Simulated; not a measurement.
# CoSi+ (quintet): PBE, BLYP, r2SCAN, B97M-V, PBE0, B3LYP, wB97M-V, B2PLYP over vertical gaps between states, def2-QZVPP

How well do these functionals follow the top wave-function level for CoSi+ (quintet) over vertical gaps between states?

Method: def2-QZVPP, all electrons in the functionals, frozen cores in the correlation of double hybrids and RPA; program: unnamed code, Gaussian basis.

The runs, in order: PBE, BLYP, r2SCAN, B97M-V, PBE0, B3LYP, wB97M-V, B2PLYP, at charge 1, quintet; charge 1, triplet; charge 1, septet.

### 1 The system

The geometry is a PBE0/def2-TZVP stationary point (not a proven minimum).

2 atoms, charge 1, spin multiplicity 5.

Atoms are counted from 1 here; the program's logs count them from 0.

Bond lengths: Co1–Si2 2.358 Å.

No dispersion term is added; B97M-V, wB97M-V hold VV10 nonlocal correlation. B3LYP takes the VWN-RPA correlation.

The geometry shown and the zero of energy belong to the point charge 1, quintet. The yardstick, UCCSD(T), and other wave-function levels (R restricted, U unrestricted, valence and pair active spaces) come from earlier runs.

### 2 PBE, charge 1, quintet

File in.yaml:

```yaml
crystal:
  periodic: [false, false, false]
  atoms:
    - {symbol: Co, position_ang: [0.000000, 0.000000, 0.000000]}
    - {symbol: Si, position_ang: [0.000000, 0.000000, 2.357600]}
basis:
  gaussian: {orbitals: "def2-QZVPP.json"}
total_charge: 1
magnetization: {spin_polarized: true, initial_magnetization: 4}
hamiltonian: {xc: {name: PBE}}
output: {orbitals: {seedname: orbitals}}
```

Started as:

```bash
dft run in.yaml --threads 2 --pin off --events-out ev --progress --plain --max-ram 24576MiB --backend cuda --devices 0, --max-vram 18GiB
```

What it wrote:

```text
Functional definition: PBE
  name "PBE"
  cite "Perdew, Burke & Ernzerhof, Phys. Rev. Lett. 77, 3865 (1996) doi:10.1103/PhysRevLett.77.3865"
  parent pbe
  parameter kappa = 0.804
  parameter beta = 0.06672455060314922
  exchange = pbe_x(kappa = kappa, mu = beta*pi^2/3)
  correlation = pbe_c(beta = beta)
889 factors; their error is unknown
mean field evaluation 1: about -45414.9597 eV, gradient 1.7e2 eV
mean field evaluation 2: about -44589.9199 eV, gradient 4.1e2 eV
mean field evaluation 4: about -44756.7702 eV, gradient 2.7e2 eV
mean field evaluation 8: about -45446.7880 eV, gradient 6.3e1 eV
mean field evaluation 16: about -45485.2659 eV, gradient 3.7e-4 eV
mean field evaluation 32: about -45485.4149 eV, gradient 6.5e-1 eV
mean field evaluation 64: about -45485.2659 eV, gradient 4.3e-6 eV
mean field evaluation 96: about -45485.2738 eV, gradient 1.4e-6 eV
mean field evaluation 128: about -45485.1933 eV, gradient 5.4e-1 eV
mean field evaluation 160: about -45485.2760 eV, gradient 8.8e-1 eV
mean field evaluation 192: about -45485.2663 eV, gradient 4.9e-1 eV
mean field evaluation 224: about -45485.2652 eV, gradient 2.6e-2 eV
mean field evaluation 256: about -45485.3928 eV, gradient 1.8e-1 eV
mean field evaluation 288: about -45485.2883 eV, gradient 4.4e-1 eV
mean field evaluation 320: about -45485.4084 eV, gradient 1.1e0 eV
mean field -45485.41597201 eV, -1671.5582058491 hartree, gradient 7.2e-6 eV, S^2 6.012442; 20 other end points of the search recorded, 0 dependent functions left out
reference -45485.41601505 eV, -1671.5582074306 hartree; 22, 18 occupied and 148, 152 virtual orbitals, 889 factors
Total energy: -45485.41601505 eV, -1671.5582074306 hartree
```

Wall time 23 s (1 × H100 (card shared with other runs) with 2 threads of AMD EPYC 7R13, shared host); peak host memory 0.85 GiB.

From the report: ⟨S²⟩ of the determinant 6.012 (pure quintet: 6.00).

### 3 PBE, charge 1, triplet

Edit in.yaml of step 2 so:

```diff
@@ -8,3 +8,3 @@
 total_charge: 1
-magnetization: {spin_polarized: true, initial_magnetization: 4}
+magnetization: {spin_polarized: true, initial_magnetization: 2}
 hamiltonian: {xc: {name: PBE}}
```

Same command.

What it wrote, cut to the lines that bear on the results:

```text
Functional definition: PBE
  name "PBE"
  cite "Perdew, Burke & Ernzerhof, Phys. Rev. Lett. 77, 3865 (1996) doi:10.1103/PhysRevLett.77.3865"
  parent pbe
[...]
889 factors; their error is unknown
[...]
mean field -45486.49391674 eV, -1671.5978195874 hartree, gradient 1.2e-5 eV, S^2 2.197247; 9 other end points of the search recorded, 0 dependent functions left out
reference -45486.49395753 eV, -1671.5978210864 hartree; 21, 19 occupied and 149, 151 virtual orbitals, 889 factors
Total energy: -45486.49395753 eV, -1671.5978210864 hartree
```

Run time: 13 s. Hardware: 1 × H100 (card shared with other runs) with 2 threads of AMD EPYC 7R13, shared host; peak host memory 0.85 GiB.

From the report: ⟨S²⟩ of the determinant 2.197 (pure triplet: 2.00).

From charge 1, quintet: -104.0 kJ/mol.

### 4 PBE, charge 1, septet

Edit in.yaml of step 3 so:

```diff
@@ -8,3 +8,3 @@
 total_charge: 1
-magnetization: {spin_polarized: true, initial_magnetization: 2}
+magnetization: {spin_polarized: true, initial_magnetization: 6}
 hamiltonian: {xc: {name: PBE}}
```

Same command.

What it wrote, cut to the lines that bear on the results:

```text
Functional definition: PBE
  name "PBE"
  cite "Perdew, Burke & Ernzerhof, Phys. Rev. Lett. 77, 3865 (1996) doi:10.1103/PhysRevLett.77.3865"
  parent pbe
[...]
889 factors; their error is unknown
[...]
mean field -45483.18192347 eV, -1671.4761060797 hartree, gradient 6.2e-6 eV, S^2 12.004774; 13 other end points of the search recorded, 0 dependent functions left out
reference -45483.18196872 eV, -1671.4761077425 hartree; 23, 17 occupied and 147, 153 virtual orbitals, 889 factors
Total energy: -45483.18196872 eV, -1671.4761077425 hartree
```

It took 27 s on 1 × H100 (card shared with other runs) with 2 threads of AMD EPYC 7R13, shared host; peak host memory 0.84 GiB.

From the report: ⟨S²⟩ of the determinant 12.005 (pure septet: 12.00).

From charge 1, quintet: +215.6 kJ/mol.

### 5 BLYP, charge 1, quintet

Edit in.yaml of step 4 so:

```diff
@@ -8,4 +8,3 @@
 total_charge: 1
-magnetization: {spin_polarized: true, initial_magnetization: 6}
-hamiltonian: {xc: {name: PBE}}
-output: {orbitals: {seedname: orbitals}}
+magnetization: {spin_polarized: true, initial_magnetization: 4}
+hamiltonian: {xc: {name: BLYP}}
```

Same command.

What it wrote, cut to the lines that bear on the results:

```text
Functional definition: BLYP
  name "BLYP"
  cite "Becke, Phys. Rev. A 38, 3098 (1988) doi:10.1103/PhysRevA.38.3098"
  cite "Lee, Yang & Parr, Phys. Rev. B 37, 785 (1988) doi:10.1103/PhysRevB.37.785"
[...]
889 factors; their error is unknown
[...]
mean field -45498.34059508 eV, -1672.0331769863 hartree, gradient 9.0e-6 eV, S^2 6.011801; 16 other end points of the search recorded, 0 dependent functions left out
reference -45498.34086063 eV, -1672.0331867450 hartree; 22, 18 occupied and 148, 152 virtual orbitals, 889 factors
Total energy: -45498.34086063 eV, -1672.0331867450 hartree
```

Run time: 27 s. Hardware: 1 × H100 (card shared with other runs) with 2 threads of AMD EPYC 7R13, shared host; peak host memory 0.84 GiB.

From the report: ⟨S²⟩ of the determinant 6.012 (pure quintet: 6.00).

### 6 BLYP, charge 1, triplet

Edit in.yaml of step 5 so:

```diff
@@ -8,3 +8,3 @@
 total_charge: 1
-magnetization: {spin_polarized: true, initial_magnetization: 4}
+magnetization: {spin_polarized: true, initial_magnetization: 2}
 hamiltonian: {xc: {name: BLYP}}
```

Launched as before.

What it wrote, cut to the lines that bear on the results:

```text
Functional definition: BLYP
  name "BLYP"
  cite "Becke, Phys. Rev. A 38, 3098 (1988) doi:10.1103/PhysRevA.38.3098"
  cite "Lee, Yang & Parr, Phys. Rev. B 37, 785 (1988) doi:10.1103/PhysRevB.37.785"
[...]
889 factors; their error is unknown
[...]
mean field -45499.51722214 eV, -1672.0764172331 hartree, gradient 2.5e-5 eV, S^2 2.160265; 13 other end points of the search recorded, 0 dependent functions left out
reference -45499.51748812 eV, -1672.0764270079 hartree; 21, 19 occupied and 149, 151 virtual orbitals, 889 factors
Total energy: -45499.51748812 eV, -1672.0764270079 hartree
```

Wall time 13 s (1 × H100 (card shared with other runs) with 2 threads of AMD EPYC 7R13, shared host); peak host memory 0.84 GiB.

From the report: ⟨S²⟩ of the determinant 2.160 (pure triplet: 2.00).

From charge 1, quintet: -113.5 kJ/mol.

### 7 BLYP, charge 1, septet

Edit in.yaml of step 6 so:

```diff
@@ -8,3 +8,3 @@
 total_charge: 1
-magnetization: {spin_polarized: true, initial_magnetization: 2}
+magnetization: {spin_polarized: true, initial_magnetization: 6}
 hamiltonian: {xc: {name: BLYP}}
```

Same command.

What it wrote, cut to the lines that bear on the results:

```text
Functional definition: BLYP
  name "BLYP"
  cite "Becke, Phys. Rev. A 38, 3098 (1988) doi:10.1103/PhysRevA.38.3098"
  cite "Lee, Yang & Parr, Phys. Rev. B 37, 785 (1988) doi:10.1103/PhysRevB.37.785"
[...]
889 factors; their error is unknown
[...]
mean field -45495.84730438 eV, -1671.9415502431 hartree, gradient 2.8e-6 eV, S^2 12.003933; 16 other end points of the search recorded, 0 dependent functions left out
reference -45495.84756780 eV, -1671.9415599234 hartree; 23, 17 occupied and 147, 153 virtual orbitals, 889 factors
Total energy: -45495.84756780 eV, -1671.9415599234 hartree
```

Run time: 38 s. Hardware: 1 × H100 (card shared with other runs) with 2 threads of AMD EPYC 7R13, shared host; peak host memory 0.84 GiB.

From the report: ⟨S²⟩ of the determinant 12.004 (pure septet: 12.00).

From charge 1, quintet: +240.6 kJ/mol.

### 8 r2SCAN, charge 1, quintet

Edit in.yaml of step 7 so:

```diff
@@ -8,3 +8,3 @@
 total_charge: 1
-magnetization: {spin_polarized: true, initial_magnetization: 6}
-hamiltonian: {xc: {name: BLYP}}
+magnetization: {spin_polarized: true, initial_magnetization: 4}
+hamiltonian: {xc: {name: r2SCAN}}
```

The command is unchanged.

What it wrote, cut to the lines that bear on the results:

```text
Functional definition: r2SCAN
  name "r2SCAN"
  cite "Furness, Kaplan, Ning, Perdew & Sun, J. Phys. Chem. Lett. 11, 8208 (2020) doi:10.1021/acs.jpclett.0c02405"
  cite "Furness, Kaplan, Ning, Perdew & Sun, J. Phys. Chem. Lett. 11, 9248 (2020) doi:10.1021/acs.jpclett.0c03077"
  parent r2scan
[...]
889 factors; their error is unknown
[...]
mean field -45494.58306295 eV, -1671.8950902274 hartree, gradient 2.3e-6 eV, S^2 6.023664; 17 other end points of the search recorded, 0 dependent functions left out
reference -45494.58308027 eV, -1671.8950908641 hartree; 22, 18 occupied and 148, 152 virtual orbitals, 889 factors
Total energy: -45494.58308027 eV, -1671.8950908641 hartree
```

Run time: 54 s. Hardware: 1 × H100 (card shared with other runs) with 2 threads of AMD EPYC 7R13, shared host; peak host memory 0.86 GiB.

From the report: ⟨S²⟩ of the determinant 6.024 (pure quintet: 6.00).

### 9 r2SCAN, charge 1, triplet

Edit in.yaml of step 8 so:

```diff
@@ -8,3 +8,3 @@
 total_charge: 1
-magnetization: {spin_polarized: true, initial_magnetization: 4}
+magnetization: {spin_polarized: true, initial_magnetization: 2}
 hamiltonian: {xc: {name: r2SCAN}}
```

Launched as before.

What it wrote, cut to the lines that bear on the results:

```text
Functional definition: r2SCAN
  name "r2SCAN"
  cite "Furness, Kaplan, Ning, Perdew & Sun, J. Phys. Chem. Lett. 11, 8208 (2020) doi:10.1021/acs.jpclett.0c02405"
  cite "Furness, Kaplan, Ning, Perdew & Sun, J. Phys. Chem. Lett. 11, 9248 (2020) doi:10.1021/acs.jpclett.0c03077"
  parent r2scan
[...]
889 factors; their error is unknown
[...]
mean field -45495.24029842 eV, -1671.9192431853 hartree, gradient 2.9e-6 eV, S^2 2.302456; 15 other end points of the search recorded, 0 dependent functions left out
reference -45495.24031555 eV, -1671.9192438152 hartree; 21, 19 occupied and 149, 151 virtual orbitals, 889 factors
Total energy: -45495.24031555 eV, -1671.9192438152 hartree
```

Run time: 19 s. Hardware: 1 × H100 (card shared with other runs) with 2 threads of AMD EPYC 7R13, shared host; peak host memory 0.87 GiB.

From the report: ⟨S²⟩ of the determinant 2.302 (pure triplet: 2.00).

From charge 1, quintet: -63.4 kJ/mol.

### 10 r2SCAN, charge 1, septet

Edit in.yaml of step 9 so:

```diff
@@ -8,3 +8,3 @@
 total_charge: 1
-magnetization: {spin_polarized: true, initial_magnetization: 2}
+magnetization: {spin_polarized: true, initial_magnetization: 6}
 hamiltonian: {xc: {name: r2SCAN}}
```

Launched as before.

What it wrote, cut to the lines that bear on the results:

```text
Functional definition: r2SCAN
  name "r2SCAN"
  cite "Furness, Kaplan, Ning, Perdew & Sun, J. Phys. Chem. Lett. 11, 8208 (2020) doi:10.1021/acs.jpclett.0c02405"
  cite "Furness, Kaplan, Ning, Perdew & Sun, J. Phys. Chem. Lett. 11, 9248 (2020) doi:10.1021/acs.jpclett.0c03077"
  parent r2scan
[...]
889 factors; their error is unknown
[...]
mean field -45492.76425408 eV, -1671.8282502344 hartree, gradient 9.3e-6 eV, S^2 12.013960; 21 other end points of the search recorded, 0 dependent functions left out
reference -45492.76427168 eV, -1671.8282508812 hartree; 23, 17 occupied and 147, 153 virtual orbitals, 889 factors
Total energy: -45492.76427168 eV, -1671.8282508812 hartree
```

Wall time 44 s (1 × H100 (card shared with other runs) with 2 threads of AMD EPYC 7R13, shared host); peak host memory 0.88 GiB.

From the report: ⟨S²⟩ of the determinant 12.014 (pure septet: 12.00).

From charge 1, quintet: +175.5 kJ/mol.

### 11 B97M-V, charge 1, quintet

Edit in.yaml of step 10 so:

```diff
@@ -8,3 +8,3 @@
 total_charge: 1
-magnetization: {spin_polarized: true, initial_magnetization: 6}
-hamiltonian: {xc: {name: r2SCAN}}
+magnetization: {spin_polarized: true, initial_magnetization: 4}
+hamiltonian: {xc: {name: B97M-V}}
```

The command is unchanged.

What it wrote, cut to the lines that bear on the results:

```text
Functional definition: B97M-V
  name "B97M-V"
  cite "Mardirossian & Head-Gordon, J. Chem. Phys. 142, 074111 (2015) doi:10.1063/1.4907719"
  cite "Becke, J. Chem. Phys. 107, 8554 (1997) doi:10.1063/1.475007"
  cite "Vydrov & Van Voorhis, J. Chem. Phys. 133, 244103 (2010) doi:10.1063/1.3521275"
  # Of w^i u^j: cxij and so on, Table III.
[...]
  gx(w, u) = cx00 + cx01*u + cx02*u^2 + (cx10 + cx11*u)*w
  gss(w, u) = css00 + css02*u^2 + css10*w + (css32*w^3 + css42*w^4)*u^2
  gos(w, u) = cos00 + cos01*u + cos03*u^3 + cos10*w + cos32*w^3*u^2
[...]
      + integral(e_c_pw_mod_opposite_spin*gos(b97_w_opposite, b97_u_opposite)) + vv10(b, c)
889 factors; their error is unknown
[...]
mean field -45485.44516743 eV, -1671.5592787608 hartree, gradient 1.5e-6 eV, S^2 6.013373; 18 other end points of the search recorded, 0 dependent functions left out
reference -45485.44522893 eV, -1671.5592810209 hartree; 22, 18 occupied and 148, 152 virtual orbitals, 889 factors
Total energy: -45485.44522893 eV, -1671.5592810209 hartree
```

Wall time 44 s (1 × H100 (card shared with other runs) with 2 threads of AMD EPYC 7R13, shared host); peak host memory 0.92 GiB.

From the report: ⟨S²⟩ of the determinant 6.013 (pure quintet: 6.00).

### 12 B97M-V, charge 1, triplet

Edit in.yaml of step 11 so:

```diff
@@ -8,3 +8,3 @@
 total_charge: 1
-magnetization: {spin_polarized: true, initial_magnetization: 4}
+magnetization: {spin_polarized: true, initial_magnetization: 2}
 hamiltonian: {xc: {name: B97M-V}}
```

Same command.

What it wrote, cut to the lines that bear on the results:

```text
Functional definition: B97M-V
  name "B97M-V"
  cite "Mardirossian & Head-Gordon, J. Chem. Phys. 142, 074111 (2015) doi:10.1063/1.4907719"
  cite "Becke, J. Chem. Phys. 107, 8554 (1997) doi:10.1063/1.475007"
  cite "Vydrov & Van Voorhis, J. Chem. Phys. 133, 244103 (2010) doi:10.1063/1.3521275"
  # Of w^i u^j: cxij and so on, Table III.
[...]
  gx(w, u) = cx00 + cx01*u + cx02*u^2 + (cx10 + cx11*u)*w
  gss(w, u) = css00 + css02*u^2 + css10*w + (css32*w^3 + css42*w^4)*u^2
  gos(w, u) = cos00 + cos01*u + cos03*u^3 + cos10*w + cos32*w^3*u^2
[...]
      + integral(e_c_pw_mod_opposite_spin*gos(b97_w_opposite, b97_u_opposite)) + vv10(b, c)
889 factors; their error is unknown
[...]
mean field -45486.26113843 eV, -1671.5892651420 hartree, gradient 1.1e-5 eV, S^2 2.183139; 9 other end points of the search recorded, 0 dependent functions left out
reference -45486.26119709 eV, -1671.5892672977 hartree; 21, 19 occupied and 149, 151 virtual orbitals, 889 factors
Total energy: -45486.26119709 eV, -1671.5892672977 hartree
```

It took 37 s on 1 × H100 (card shared with other runs) with 2 threads of AMD EPYC 7R13, shared host; peak host memory 0.92 GiB.

From the report: ⟨S²⟩ of the determinant 2.183 (pure triplet: 2.00).

From charge 1, quintet: -78.7 kJ/mol.

### 13 B97M-V, charge 1, septet

Edit in.yaml of step 12 so:

```diff
@@ -8,3 +8,3 @@
 total_charge: 1
-magnetization: {spin_polarized: true, initial_magnetization: 2}
+magnetization: {spin_polarized: true, initial_magnetization: 6}
 hamiltonian: {xc: {name: B97M-V}}
```

The command is unchanged.

What it wrote, cut to the lines that bear on the results:

```text
Functional definition: B97M-V
  name "B97M-V"
  cite "Mardirossian & Head-Gordon, J. Chem. Phys. 142, 074111 (2015) doi:10.1063/1.4907719"
  cite "Becke, J. Chem. Phys. 107, 8554 (1997) doi:10.1063/1.475007"
  cite "Vydrov & Van Voorhis, J. Chem. Phys. 133, 244103 (2010) doi:10.1063/1.3521275"
  # Of w^i u^j: cxij and so on, Table III.
[...]
  gx(w, u) = cx00 + cx01*u + cx02*u^2 + (cx10 + cx11*u)*w
  gss(w, u) = css00 + css02*u^2 + css10*w + (css32*w^3 + css42*w^4)*u^2
  gos(w, u) = cos00 + cos01*u + cos03*u^3 + cos10*w + cos32*w^3*u^2
[...]
      + integral(e_c_pw_mod_opposite_spin*gos(b97_w_opposite, b97_u_opposite)) + vv10(b, c)
889 factors; their error is unknown
[...]
mean field -45483.82730199 eV, -1671.4998233025 hartree, gradient 2.8e-6 eV, S^2 12.007136; 17 other end points of the search recorded, 0 dependent functions left out
reference -45483.82736583 eV, -1671.4998256487 hartree; 23, 17 occupied and 147, 153 virtual orbitals, 889 factors
Total energy: -45483.82736583 eV, -1671.4998256487 hartree
```

Wall time 38 s (1 × H100 (card shared with other runs) with 2 threads of AMD EPYC 7R13, shared host); peak host memory 0.93 GiB.

From the report: ⟨S²⟩ of the determinant 12.007 (pure septet: 12.00).

From charge 1, quintet: +156.1 kJ/mol.

### 14 PBE0, charge 1, quintet

Edit in.yaml of step 13 so:

```diff
@@ -8,3 +8,4 @@
 total_charge: 1
-magnetization: {spin_polarized: true, initial_magnetization: 6}
-hamiltonian: {xc: {name: B97M-V}}
+magnetization: {spin_polarized: true, initial_magnetization: 4}
+hamiltonian: {xc: {name: PBE0}}
+output: {orbitals: {seedname: orbitals}}
```

The command is unchanged.

What it wrote, cut to the lines that bear on the results:

```text
Functional definition: PBE0
  name "PBE0"
  cite "Adamo & Barone, J. Chem. Phys. 110, 6158 (1999) doi:10.1063/1.478522"
  cite "Perdew, Burke & Ernzerhof, Phys. Rev. Lett. 77, 3865 (1996) doi:10.1103/PhysRevLett.77.3865"
  parent pbe
[...]
1028 factors; their error is unknown
[...]
mean field -45486.05531258 eV, -1671.5817011816 hartree, gradient 8.3e-6 eV, S^2 6.016561; 5 other end points of the search recorded, 0 dependent functions left out
reference -45486.05534496 eV, -1671.5817023714 hartree; 22, 18 occupied and 148, 152 virtual orbitals, 1028 factors
Total energy: -45486.05534496 eV, -1671.5817023714 hartree
```

Wall time 6.5 s (1 × H100 (card shared with other runs) with 2 threads of AMD EPYC 7R13, shared host); peak host memory 0.84 GiB.

From the report: ⟨S²⟩ of the determinant 6.017 (pure quintet: 6.00).

### 15 PBE0, charge 1, triplet

Edit in.yaml of step 14 so:

```diff
@@ -8,3 +8,3 @@
 total_charge: 1
-magnetization: {spin_polarized: true, initial_magnetization: 4}
+magnetization: {spin_polarized: true, initial_magnetization: 2}
 hamiltonian: {xc: {name: PBE0}}
```

The command is unchanged.

What it wrote, cut to the lines that bear on the results:

```text
Functional definition: PBE0
  name "PBE0"
  cite "Adamo & Barone, J. Chem. Phys. 110, 6158 (1999) doi:10.1063/1.478522"
  cite "Perdew, Burke & Ernzerhof, Phys. Rev. Lett. 77, 3865 (1996) doi:10.1103/PhysRevLett.77.3865"
  parent pbe
[...]
1028 factors; their error is unknown
[...]
mean field -45486.62795769 eV, -1671.6027455012 hartree, gradient 7.1e-6 eV, S^2 2.278829; 7 other end points of the search recorded, 0 dependent functions left out
reference -45486.62798822 eV, -1671.6027466231 hartree; 21, 19 occupied and 149, 151 virtual orbitals, 1028 factors
Total energy: -45486.62798822 eV, -1671.6027466231 hartree
```

Run time: 36 s. Hardware: 1 × H100 (card shared with other runs) with 2 threads of AMD EPYC 7R13, shared host; peak host memory 0.85 GiB.

From the report: ⟨S²⟩ of the determinant 2.279 (pure triplet: 2.00).

From charge 1, quintet: -55.3 kJ/mol.

### 16 PBE0, charge 1, septet

Edit in.yaml of step 15 so:

```diff
@@ -8,3 +8,3 @@
 total_charge: 1
-magnetization: {spin_polarized: true, initial_magnetization: 2}
+magnetization: {spin_polarized: true, initial_magnetization: 6}
 hamiltonian: {xc: {name: PBE0}}
```

The command is unchanged.

What it wrote:

```text
Functional definition: PBE0
  name "PBE0"
  cite "Adamo & Barone, J. Chem. Phys. 110, 6158 (1999) doi:10.1063/1.478522"
  cite "Perdew, Burke & Ernzerhof, Phys. Rev. Lett. 77, 3865 (1996) doi:10.1103/PhysRevLett.77.3865"
  parent pbe
  parameter a = 0.25
  parameter kappa = 0.804
  parameter beta = 0.06672455060314922
  exchange = (1 - a)*pbe_x(kappa = kappa, mu = beta*pi^2/3) + a*exact_x
  correlation = pbe_c(beta = beta)
1028 factors; their error is unknown
mean field evaluation 1: about -45457.9801 eV, gradient 1.1e2 eV
mean field evaluation 2: about -44867.8578 eV, gradient 3.0e2 eV
mean field evaluation 4: about -45447.6261 eV, gradient 9.2e1 eV
mean field evaluation 8: about -45484.1236 eV, gradient 4.2e-2 eV
mean field evaluation 16: about -45484.2716 eV, gradient 1.1e0 eV
mean field evaluation 32: about -45484.0937 eV, gradient 2.6e0 eV
mean field -45484.45934313 eV, -1671.5230503862 hartree, gradient 4.3e-6 eV, S^2 12.011509; 7 other end points of the search recorded, 0 dependent functions left out
reference -45484.45937678 eV, -1671.5230516227 hartree; 23, 17 occupied and 147, 153 virtual orbitals, 1028 factors
Total energy: -45484.45937678 eV, -1671.5230516227 hartree
```

Wall time 10 s (1 × H100 (card shared with other runs) with 2 threads of AMD EPYC 7R13, shared host); peak host memory 0.85 GiB.

From the report: ⟨S²⟩ of the determinant 12.012 (pure septet: 12.00).

From charge 1, quintet: +154.0 kJ/mol.

(Part 1 of 2 ends here.)
